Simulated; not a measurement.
# Ga2AsP(001) (R3m bulk, slab 10 Å thick) with one adsorbed SiH3 per surface cell: relaxation and tunnelling images, part 4 of 4

The task: relax Ga2AsP(001) (R3m bulk, slab 10 Å thick) with one adsorbed SiH3 per surface cell and compute the vacuum tail of its states by energy, as an STM tip samples it, and see how charge moves on adsorption.

DFT LDA, scalar-relativistic, plane waves, PAW. The steps go on from the part before.

## (5) The slab alone, at its places under the adsorbate

File input.yaml:

```yaml
crystal:
  lattice:
    - [3.93021888, 0.0, 0.0]
    - [-1.96510944, 3.40366939, 0.0]
    - [0.0, 0.0, 29.3718891391]
  atoms:
    - { symbol: Ga, position: [0.6666666665, 0.3333333335, 0.3064154286], spin: 0.12 }
    - { symbol: P, position: [0.0, 0.0, 0.332110755] }
    - { symbol: Ga, position: [0.0, 0.0, 0.4124221723] }
    - { symbol: As, position: [0.3333333335, 0.6666666669, 0.4414089356] }
    - { symbol: Ga, position: [0.3333333335, 0.6666666669, 0.5248238821] }
    - { symbol: P, position: [0.6666666665, 0.3333333335, 0.5490491215] }
    - { symbol: Ga, position: [0.6666666665, 0.3333333335, 0.6293342466] }
    - { symbol: As, position: [0.0, 0.0, 0.6628999153] }
basis:
  ecutwfc: 600.0
  fft_grid_basis: typed
kpoints:
  mp_grid: { grid: [9, 9, 1] }
hamiltonian:
  xc: lda
  pseudopotentials: { kind: paw }
scf:
  occupations: { method: gaussian, width: 0.05 }
output:
  forces: true
  eigenvalues: true
  populations: true
  write_density: true
  volumetric_format: npy
efield:
  axis: 3
  dipole_correction: true
  ramp_width: 0.04
magnetization:
  spin_polarized: true
```

On the command line:

```console
> dft run input.yaml --threads 4 --pin off --max-ram 8847MiB --backend cpu --events-out ev --progress --plain --runs-dir out
```

The log of the run:

```text
Warning: RAYON_NUM_THREADS=4 ignored (pool sized by the plan → 4); use --threads N
Engine: dft, x86_64-unknown-linux-gnu
Pseudopotentials: kind: paw
Pseudopotential: Ga, paw, valence charge 13, recommended cutoff 420 eV (normal), Ga.paw
Pseudopotential: P, paw, valence charge 5, recommended cutoff 420 eV (normal), P.paw
Pseudopotential: As, paw, valence charge 15, recommended cutoff 420 eV (normal), As.paw
Functional definition: SPW92
  exchange = slater_x
  correlation = pw_c
Crystal: 8 atoms, lattice volume = 392.913 Å³
Basis set: ecut = 600 eV, 13119 PW (Γ)
Bands: 56, of which v1, the nominal top of the filled ones, is band 46 counted from 1 (45 counted from 0)
Symmetry: 6 space group operations
k-points: 12 of 81 (time reversal used)
Non-local potential: Ga, projectors of the file, l = 0: 2, l = 1: 2, l = 2: 3, l = 3: 1
Non-local potential: P, projectors of the file, l = 0: 2, l = 1: 2, l = 2: 2
Non-local potential: As, projectors of the file, l = 0: 2, l = 1: 2, l = 2: 3, l = 3: 1
PAW form: soft (Blöchl's): semilocal exchange-correlation on the pseudo side does not see the compensation charge
PAW frozen core: Ga, regenerated for the run's functional, and the local potential with it (the file was generated under x = pbe(κ = 0.804, μ = 0.2195149727645171), c = pbe(β = 0.06672455060314922))
PAW frozen core: P, regenerated for the run's functional, and the local potential with it (the file was generated under x = pbe(κ = 0.804, μ = 0.2195149727645171), c = pbe(β = 0.06672455060314922))
PAW frozen core: As, regenerated for the run's functional, and the local potential with it (the file was generated under x = pbe(κ = 0.804, μ = 0.2195149727645171), c = pbe(β = 0.06672455060314922))
PAW one-centre angular grid: Ga, 590 points (default); XC on 64 Gauss nodes
PAW one-centre angular grid: P, 110 points (default); XC on 64 Gauss nodes
PAW one-centre angular grid: As, 590 points (default); XC on 64 Gauss nodes
Initial density: superposition of atomic densities (neutral atoms: chi_scale 0, normalization atom)
Starting moments: Σ|m| = 0.12 μB on 1 of 8 sites
Initial wavefunctions: pseudopotential atomic-orbital guess
Functional: x = slater, c = lda
SCF iter   1: F=—  HF=-25829.483303 eV  |F-HF|=—  |Δ(HF+E_count)|=         —  Δρ=1.40e-2 (↑1.40e-2 ↓1.40e-2)  dr2=2.01e1  dr2_m=2.88e-2  M=0.000 μB ∫|m|=0.008 μB  β_m=0.30  ethr=3.10e-3  p=0.000 e·Å  D=9.67e-8 V/Å  ΔV_dip=-0.00 eV  dr2_dipole=1.13e1  V_vac-E_F(+/−)=6.12/6.12 eV  ⟨swp⟩=8.3  Hψ=6137  notcnv=0
efield: sawtooth ramp at fractional position 0.9647 (placed from the atoms, in the widest stretch of the axis that holds none; the zero of the levels goes with the place), width 0.0400; the density the first Hamiltonian is built on has a dipole p = 0.000 e·Å; the dipole correction subtracts the counter field D = 9.67e-8 V/Å, which shifts the + side's vacuum level by -0.00 eV against the − side's; the planar-averaged density in the ramp window peaks in size at 3.2e-7 e/Å³
preconditioner: auto → Resta (q_TF=auto, 2.142 Å⁻¹)  ε∞=2.4  [insulator: Δε(μ)=0.756 eV  Ē_g=13.559 eV  σ=0.050 eV  W_gap=1.00  n_scr=86 (ndim 8)  ℏωp=15.9 eV  f_vac=0.525  D(μ)=0.00/eV (n_scr^D=0)  ε∞_Penn≈2.4  vacuum switching on, ρ_ref=1.3e-2 e/Å³]
spin=Collinear: Resta preconditioning applied to the charge; magnetization (m = ρ↑ − ρ↓) channel mixes plain (no charge-response kernel on spin).
SCF iter   2: F=—  HF=-25857.452975 eV  |F-HF|=—  |Δ(HF+E_count)|=    2.80e1  Δρ=3.25e-2 (↑3.22e-2 ↓3.25e-2)  dr2=1.28e3  dr2_m=1.43e-2  M=0.001 μB ∫|m|=0.009 μB  β_m=0.30  ethr=3.10e-3  p=-0.935 e·Å  D=-4.31e-1 V/Å  ΔV_dip=12.65 eV  dr2_dipole=8.64e2  V_vac-E_F(+/−)=12.14/-0.51 eV  ⟨swp⟩=10.6  Hψ=4554  notcnv=0  defer=111  κ⁻¹=1.0e0(r=1)
SCF iter   3: F=—  HF=-25828.108617 eV  |F-HF|=—  |Δ(HF+E_count)|=    2.93e1  Δρ=8.85e-3 (↑8.73e-3 ↓8.85e-3)  dr2=9.02e0  dr2_m=7.13e-3  M=0.006 μB ∫|m|=0.006 μB  β_m=0.30  ethr=3.10e-3  p=-0.080 e·Å  D=-3.69e-2 V/Å  ΔV_dip=1.08 eV  dr2_dipole=5.14e0  V_vac-E_F(+/−)=6.45/5.37 eV  ⟨swp⟩=5.6  Hψ=3166  notcnv=0  defer=83  κ⁻¹=9.0e-5(r=2)
SCF iter   4: F=—  HF=-25827.949815 eV  |F-HF|=—  |Δ(HF+E_count)|=   1.59e-1  Δρ=8.27e-3 (↑8.24e-3 ↓8.27e-3)  dr2=3.35e1  dr2_m=3.54e-3  M=0.004 μB ∫|m|=0.004 μB  β_m=0.30  ethr=3.10e-3  p=-0.164 e·Å  D=-7.55e-2 V/Å  ΔV_dip=2.22 eV  dr2_dipole=2.19e1  V_vac-E_F(+/−)=6.73/4.51 eV  ⟨swp⟩=3.4  Hψ=1758  notcnv=0  defer=111  κ⁻¹=3.3e-5(r=3)
SCF iter   5: F=—  HF=-25827.943829 eV  |F-HF|=—  |Δ(HF+E_count)|=   5.99e-3  Δρ=8.20e-3 (↑8.18e-3 ↓8.20e-3)  dr2=3.31e1  dr2_m=1.76e-3  M=0.003 μB ∫|m|=0.004 μB  β_m=0.30  ethr=3.10e-3  p=-0.162 e·Å  D=-7.45e-2 V/Å  ΔV_dip=2.19 eV  dr2_dipole=2.16e1  V_vac-E_F(+/−)=6.72/4.53 eV  ⟨swp⟩=1.0  Hψ=1332  notcnv=0  defer=111  κ⁻¹=2.8e-8(r=4)
SCF iter   6: F=—  HF=-25827.696080 eV  |F-HF|=—  |Δ(HF+E_count)|=   2.48e-1  Δρ=4.12e-3 (↑4.11e-3 ↓4.12e-3)  dr2=4.32e-1  dr2_m=8.92e-4  M=0.012 μB ∫|m|=0.012 μB  β_m=0.30  ethr=3.10e-3  p=-0.092 e·Å  D=-4.23e-2 V/Å  ΔV_dip=1.24 eV  dr2_dipole=1.43e-2  V_vac-E_F(+/−)=6.47/5.23 eV  ⟨swp⟩=2.2  Hψ=1340  notcnv=0  defer=111  κ⁻¹=2.8e-8(r=5)
SCF iter   7: F=—  HF=-25827.684239 eV  |F-HF|=—  |Δ(HF+E_count)|=   1.18e-2  Δρ=4.32e-3 (↑4.32e-3 ↓4.29e-3)  dr2=7.37e0  dr2_m=4.44e-4  M=0.010 μB ∫|m|=0.011 μB  β_m=0.30  ethr=4.70e-4  p=-0.085 e·Å  D=-3.92e-2 V/Å  ΔV_dip=1.15 eV  dr2_dipole=4.25e0  V_vac-E_F(+/−)=6.31/5.16 eV  ⟨swp⟩=2.3  Hψ=1619  notcnv=0  defer=111  κ⁻¹=2.8e-8(r=6)
SCF iter   8: F=—  HF=-25827.632181 eV  |F-HF|=—  |Δ(HF+E_count)|=   5.21e-2  Δρ=2.92e-3 (↑2.92e-3 ↓2.88e-3)  dr2=1.59e0  dr2_m=2.32e-4  M=0.016 μB ∫|m|=0.016 μB  β_m=0.30  ethr=4.70e-4  p=-0.061 e·Å  D=-2.79e-2 V/Å  ΔV_dip=0.82 eV  dr2_dipole=6.79e-1  V_vac-E_F(+/−)=6.10/5.28 eV  ⟨swp⟩=1.9  Hψ=1378  notcnv=0  defer=109  κ⁻¹=2.4e-8(r=7)
SCF iter   9: F=—  HF=-25827.623757 eV  |F-HF|=—  |Δ(HF+E_count)|=   8.42e-3  Δρ=3.55e-3 (↑3.55e-3 ↓3.49e-3)  dr2=5.19e0  dr2_m=1.16e-4  M=0.016 μB ∫|m|=0.017 μB  β_m=0.30  ethr=4.70e-4  p=-0.070 e·Å  D=-3.23e-2 V/Å  ΔV_dip=0.95 eV  dr2_dipole=2.92e0  V_vac-E_F(+/−)=6.02/5.07 eV  ⟨swp⟩=1.3  Hψ=1242  notcnv=0  defer=109  κ⁻¹=2.2e-8(r=8)
SCF iter  10: F=—  HF=-25827.596469 eV  |F-HF|=—  |Δ(HF+E_count)|=   2.73e-2  Δρ=2.29e-3 (↑2.29e-3 ↓2.23e-3)  dr2=9.30e-1  dr2_m=7.48e-5  M=0.025 μB ∫|m|=0.026 μB  β_m=0.30  ethr=4.70e-4  p=-0.069 e·Å  D=-3.18e-2 V/Å  ΔV_dip=0.94 eV  dr2_dipole=3.94e-1  V_vac-E_F(+/−)=5.93/5.00 eV  ⟨swp⟩=1.1  Hψ=1237  notcnv=0  defer=109  κ⁻¹=1.9e-8(r=8)
[... 8 lines left out ...]
spin-set hold released at iteration 17 (site moments' squared step at or under half its running peak, from the soft ceiling on): the magnetisation degrees of freedom join the quasi-Newton model from the next iteration; the mixer history was flushed
[... 1 line left out ...]
density mixer auto → broyden: no gap read (density of states about μ 0.49 of a free-electron gas's, 86 screened modes)
[... 1 line left out ...]
SCF iter  20: F=—  HF=-25827.624641 eV  |F-HF|=—  |Δ(HF+E_count)|=   1.97e-4  Δρ=2.66e-4 (↑2.66e-4 ↓6.97e-5)  dr2=1.56e-2  dr2_m=5.02e-5  M=0.353 μB ∫|m|=0.525 μB  β_m=1.20  ethr=3.55e-6  p=-0.169 e·Å  D=-7.79e-2 V/Å  ΔV_dip=2.29 eV  dr2_dipole=1.01e-2  V_vac-E_F(+/−)=6.26/3.97 eV  ⟨swp⟩=1.5  Hψ=1257  notcnv=0  defer=100  κ⁻¹=5.9e-6(r=3)
SCF iter  21: F=—  HF=-25827.624427 eV  |F-HF|=—  |Δ(HF+E_count)|=   2.14e-4  Δρ=4.27e-5 (↑3.52e-5 ↓4.27e-5)  dr2=2.04e-5  dr2_m=9.98e-7  M=0.336 μB ∫|m|=0.526 μB  β_m=1.20  ethr=3.55e-6  p=-0.168 e·Å  D=-7.71e-2 V/Å  ΔV_dip=2.27 eV  dr2_dipole=3.05e-8  V_vac-E_F(+/−)=6.25/3.98 eV  ⟨swp⟩=1.2  Hψ=1248  notcnv=0  defer=100  κ⁻¹=5.1e-7(r=4)
SCF iter  22: F=—  HF=-25827.624466 eV  |F-HF|=—  |Δ(HF+E_count)|=   3.89e-5  Δρ=3.98e-5 (↑3.98e-5 ↓2.19e-5)  dr2=1.94e-4  dr2_m=1.22e-6  M=0.338 μB ∫|m|=0.522 μB  β_m=1.20  ethr=2.22e-8  p=-0.168 e·Å  D=-7.73e-2 V/Å  ΔV_dip=2.27 eV  dr2_dipole=1.19e-4  V_vac-E_F(+/−)=6.25/3.98 eV  ⟨swp⟩=2.6  Hψ=2136  notcnv=0  defer=100  κ⁻¹=2.6e-7(r=5)
SCF iter  23: F=—  HF=-25827.624457 eV  |F-HF|=—  |Δ(HF+E_count)|=   9.47e-6  Δρ=2.55e-5 (↑2.55e-5 ↓2.44e-5)  dr2=3.41e-4  dr2_m=2.87e-7  M=0.338 μB ∫|m|=0.525 μB  β_m=1.20  ethr=2.22e-8  p=-0.168 e·Å  D=-7.73e-2 V/Å  ΔV_dip=2.27 eV  dr2_dipole=2.20e-4  V_vac-E_F(+/−)=6.25/3.98 eV  ⟨swp⟩=2.1  Hψ=1874  notcnv=0  defer=100  κ⁻¹=3.7e-8(r=6)
SCF iter  24: F=—  HF=-25827.624456 eV  |F-HF|=—  |Δ(HF+E_count)|=   9.81e-7  Δρ=2.90e-5 (↑2.90e-5 ↓8.57e-6)  dr2=2.19e-4  dr2_m=5.38e-7  M=0.336 μB ∫|m|=0.518 μB  β_m=1.20  ethr=2.22e-8  p=-0.167 e·Å  D=-7.71e-2 V/Å  ΔV_dip=2.27 eV  dr2_dipole=1.47e-4  V_vac-E_F(+/−)=6.25/3.98 eV  ⟨swp⟩=1.7  Hψ=1279  notcnv=0  defer=100  κ⁻¹=2.1e-8(r=7)
SCF iter  25: F=—  HF=-25827.624453 eV  |F-HF|=—  |Δ(HF+E_count)|=   2.35e-6  Δρ=4.75e-6 (↑4.75e-6 ↓2.79e-6)  dr2=5.86e-6  dr2_m=7.39e-9  M=0.337 μB ∫|m|=0.519 μB  β_m=1.20  ethr=2.22e-8  p=-0.168 e·Å  D=-7.72e-2 V/Å  ΔV_dip=2.27 eV  dr2_dipole=4.05e-6  V_vac-E_F(+/−)=6.25/3.98 eV  ⟨swp⟩=1.2  Hψ=1254  notcnv=0  defer=100  κ⁻¹=7.3e-9(r=8)
SCF iter  26: F=—  HF=-25827.624453 eV  |F-HF|=—  |Δ(HF+E_count)|=   1.20e-7  Δρ=5.73e-6 (↑5.73e-6 ↓3.44e-6)  dr2=1.38e-5  dr2_m=1.28e-8  M=0.337 μB ∫|m|=0.518 μB  β_m=1.20  ethr=6.37e-9  p=-0.168 e·Å  D=-7.72e-2 V/Å  ΔV_dip=2.27 eV  dr2_dipole=9.19e-6  V_vac-E_F(+/−)=6.25/3.98 eV  ⟨swp⟩=1.1  Hψ=1253  notcnv=0  defer=100  κ⁻¹=1.3e-9(r=8)
SCF iter  27: F=—  HF=-25827.624453 eV  |F-HF|=—  |Δ(HF+E_count)|=   1.79e-7  Δρ=9.40e-7 (↑9.40e-7 ↓7.32e-7)  dr2=3.40e-7  dr2_m=3.49e-10  M=0.337 μB ∫|m|=0.519 μB  β_m=1.20  ethr=6.37e-9  p=-0.168 e·Å  D=-7.73e-2 V/Å  ΔV_dip=2.27 eV  dr2_dipole=2.31e-7  V_vac-E_F(+/−)=6.25/3.98 eV  ⟨swp⟩=1.0  Hψ=1245  notcnv=0  defer=100  κ⁻¹=3.0e-8(r=8)
SCF iter  28: F=—  HF=-25827.624453 eV  |F-HF|=—  |Δ(HF+E_count)|=   4.99e-8  Δρ=3.36e-7 (↑3.36e-7 ↓2.05e-7)  dr2=3.51e-9  dr2_m=9.41e-11  M=0.337 μB ∫|m|=0.519 μB  β_m=1.20  ethr=1.09e-10  p=-0.168 e·Å  D=-7.73e-2 V/Å  ΔV_dip=2.27 eV  dr2_dipole=1.35e-9  V_vac-E_F(+/−)=6.25/3.98 eV  ⟨swp⟩=15.2  Hψ=6671  notcnv=0  κ⁻¹=1.9e-8(r=8)
SCF iter  29: F=-25827.624453 eV  HF=-25827.624453 eV  |F-HF|=1.96e-10  |Δ(HF+E_count)|=  5.31e-10  Δρ=1.40e-7 (↑1.27e-7 ↓1.40e-7)  dr2=2.14e-10  dr2_m=5.76e-12  M=0.337 μB ∫|m|=0.519 μB  ethr=3.81e-12  p=-0.168 e·Å  D=-7.73e-2 V/Å  ΔV_dip=2.27 eV  dr2_dipole=7.30e-12  V_vac-E_F(+/−)=6.25/3.98 eV  ⟨swp⟩=2.7  Hψ=2455  notcnv=0
SCF 1 converged in 29 iterations: F = -25827.624453 eV  dr2 = 2.14e-10
this state was not tested for a lower state beside it, because the mixer in use, unlike msr1, does not test its closes by its own steps (another_mixer; see scf.mixing.algorithm and scf.lower_state_search)
SCF converged after 29 iterations
Magnetization: 0.3374 μB (46.1687 up, 45.8313 down)
Absolute magnetization: 0.5116 μB (∫|ρ↑−ρ↓|, with the PAW one-centre terms)
Spin contamination: 0.0535 ħ² per cell (⟨S²⟩ above its minimum at these occupations)
Per-site moments (μB) at R_I (Å): [(0.08212582826088262, 0.9864250918814815), (0.04456778925505258, 0.9730454437850844), (0.0076484875390209215, 0.9730454437850844), (0.01066427783692647, 0.999727482469993), (0.0017951639549727558, 0.980949296777035), (-0.0076162757339717545, 0.9727268900068408), (-0.0031259167620905975, 0.9727268900068408), (-0.026760113557079013, 1.0205392432878544)]
Free energy (F): -25827.624453 eV
Harris-Foulkes:  -25827.624453 eV  (|F-HF|=1.96e-10)
Internal energy: -25827.617345 eV  (E = F + TS)
E sigma→0 (E₀):  -25827.620899 eV
Entropy (-TS):   -0.007109 eV (-0.889 meV/atom)
Fermi energy:    0.377194 eV
Dipole field:    D = -0.077276 V/Å  (p = -0.167795 e·Å, saw-weighted, corrected)
Work function:   Φ+ = 6.2511 eV   Φ− = 3.9814 eV
Levels:          The Fermi level and band energies are counted from a zero that moves with the ramp; work functions are not
--- Per-component energies (eV) ---
  E_band       = -1425.856887
  E_kinetic    = 809.086195
  E_local      = -103410.212460  (includes V_loc(G=0)·N_el)
  E_nonlocal   = 444.652425
  E_hartree    = 51227.744213
  E_xc         = -553.540678
  E_vxc        = -512.552114  (∫ρ·V_xc dr)
  E_paw        = -12235.993526  (= ΣΔE_a)
  E_vpaw       = -1213.991415  (= ΣTr[D̂ρ^β])
  E_aug_tail   = -0.000003  (compensation charges beyond the density's cutoff)
  E_efield     = 0.006483  (sawtooth field / dipole correction)
  E_vefield    = 1.671854  (∫n·V_field dr)
  E_ewald      = 37879.340923
  E_core_change = 11.299083  (= ΣΔE_core)
  E_smearing   = -0.007109  (= −TS)
  E_closure    = -0.000000  (closes the sum)
  Σ components = -25827.624453   (vs F -25827.624453, Δ=0.00e0)
--- Forces (eV/Å), atoms counted from 1 ---
  atom   1  Ga     0.00000000     0.00000000     0.51822245
  atom   2  P     -0.00000000    -0.00000000    -0.65510556
  atom   3  Ga     0.00000000     0.00000000     0.39835847
  atom   4  As    -0.00000000    -0.00000000    -0.39106485
  atom   5  Ga     0.00000000     0.00000000     0.24988390
  atom   6  P      0.00000000    -0.00000000    -0.23318950
  atom   7  Ga     0.00000000     0.00000000     0.29680785
  atom   8  As    -0.00000000    -0.00000000    -0.18403370
  max |Σ_I F_I| component: 1.21e-4 eV/Å
--- Band table (eV; the first three rows and the last of 24) ---
  k-point 0 ↑: bands = ["-35.1244", "-35.1218", "-35.1218", "-35.1118", "-35.1118", "-34.1429", "-34.1429", "-34.0822", "-34.0822", "-34.0624", "-15.1047", "-15.0518", "-15.0518", "-14.9898", "-14.9898", "-14.8773", "-14.7792", "-14.7792", "-14.7184", "-14.7184", "-14.5898", "-14.5049", "-14.5049", "-14.4413", "-14.4413", "-13.8230", "-13.7427", "-13.7427", "-13.6853", "-13.6853", "-12.5149", "-11.7239", "-11.1353", "-10.2595", "-6.1094", "-4.6208", "-2.6102", "-1.3312", "-1.3312", "-0.7304", "-0.7304", "-0.4780", "-0.1120", "-0.1120", "0.8121", "1.1212", "1.1337", "1.1337", "1.6004", "2.1209", "2.8403", "3.7817", "3.7817", "4.2118", "4.3855", "4.3855"]
  k-point 1 ↑: bands = ["-35.1243", "-35.1218", "-35.1217", "-35.1118", "-35.1117", "-34.1429", "-34.1427", "-34.0823", "-34.0822", "-34.0623", "-15.1053", "-15.0547", "-15.0503", "-14.9910", "-14.9870", "-14.8743", "-14.7877", "-14.7768", "-14.7200", "-14.7169", "-14.5856", "-14.5099", "-14.5018", "-14.4429", "-14.4400", "-13.8201", "-13.7494", "-13.7405", "-13.6867", "-13.6841", "-12.3834", "-11.6021", "-11.0152", "-10.1407", "-6.0634", "-4.6247", "-2.8641", "-2.1607", "-1.6287", "-1.5569", "-1.3865", "-0.9637", "-0.2972", "-0.1403", "0.2200", "0.8416", "0.9114", "1.8343", "2.3991", "2.7583", "3.4846", "3.7404", "4.0996", "4.1052", "4.3878", "4.6628"]
  k-point 2 ↑: bands = ["-35.1241", "-35.1219", "-35.1214", "-35.1119", "-35.1115", "-34.1429", "-34.1422", "-34.0824", "-34.0822", "-34.0621", "-15.1119", "-15.0563", "-15.0473", "-14.9939", "-14.9790", "-14.8702", "-14.8044", "-14.7716", "-14.7240", "-14.7120", "-14.5786", "-14.5196", "-14.4950", "-14.4469", "-14.4356", "-13.8151", "-13.7639", "-13.7360", "-13.6902", "-13.6799", "-12.0049", "-11.2555", "-10.6747", "-9.8058", "-6.0418", "-4.8811", "-3.9448", "-3.2999", "-2.8826", "-2.1699", "-2.0219", "-1.4358", "-1.1134", "-0.7219", "0.0869", "0.4412", "0.6196", "2.0355", "2.6086", "2.8441", "3.5010", "4.0995", "4.5517", "4.7477", "4.8355", "5.2124"]
  k-point 11 ↓: bands = ["-35.1210", "-35.1187", "-35.1183", "-35.1084", "-35.1084", "-34.1456", "-34.1453", "-34.0904", "-34.0903", "-34.0706", "-15.1023", "-15.0129", "-14.9999", "-14.9605", "-14.9481", "-14.8719", "-14.8077", "-14.7667", "-14.7171", "-14.7048", "-14.5723", "-14.5243", "-14.4902", "-14.4439", "-14.4331", "-13.8185", "-13.7788", "-13.7387", "-13.6880", "-13.6805", "-10.2976", "-10.1702", "-9.4668", "-8.7538", "-6.7018", "-6.4360", "-6.2730", "-5.2649", "-4.1393", "-3.6644", "-3.6414", "-2.5322", "-2.5237", "-1.7833", "-1.7156", "0.2178", "0.6307", "2.9122", "3.0747", "3.7836", "4.3511", "5.1700", "5.2370", "5.5156", "5.7073", "6.4094"]
--- Löwdin populations: 8 sites ---
  site symbol       q [e]    m [muB]
     0     Ga     12.9574     0.3045
     1      P      4.9363     0.0583
     2     Ga     12.9970     0.0193
     3     As     14.9750     0.0216
     4     Ga     12.9799     0.0060
     5      P      4.9374    -0.0141
     6     Ga     13.0030    -0.0028
     7     As     14.9846    -0.0637
  spilling = 0.002494 (of n_electrons = 92.000000)
```

Run time: 26 s. Hardware: 4 threads of Intel Xeon 6975P-C (Granite Rapids), shared host; peak memory 1.6 GiB.

Read from this run: work function 6.25 eV (top face), 3.98 eV (bottom face); dipole along +c -0.168 e·Å per cell.

## (6) What came out

The summary covers parts 1 to 4.

```
                   quantity         value
    work function, top face       4.86 eV
gap of the slab on its mesh  none (metal)
                     moment  0.59 μB/cell
```
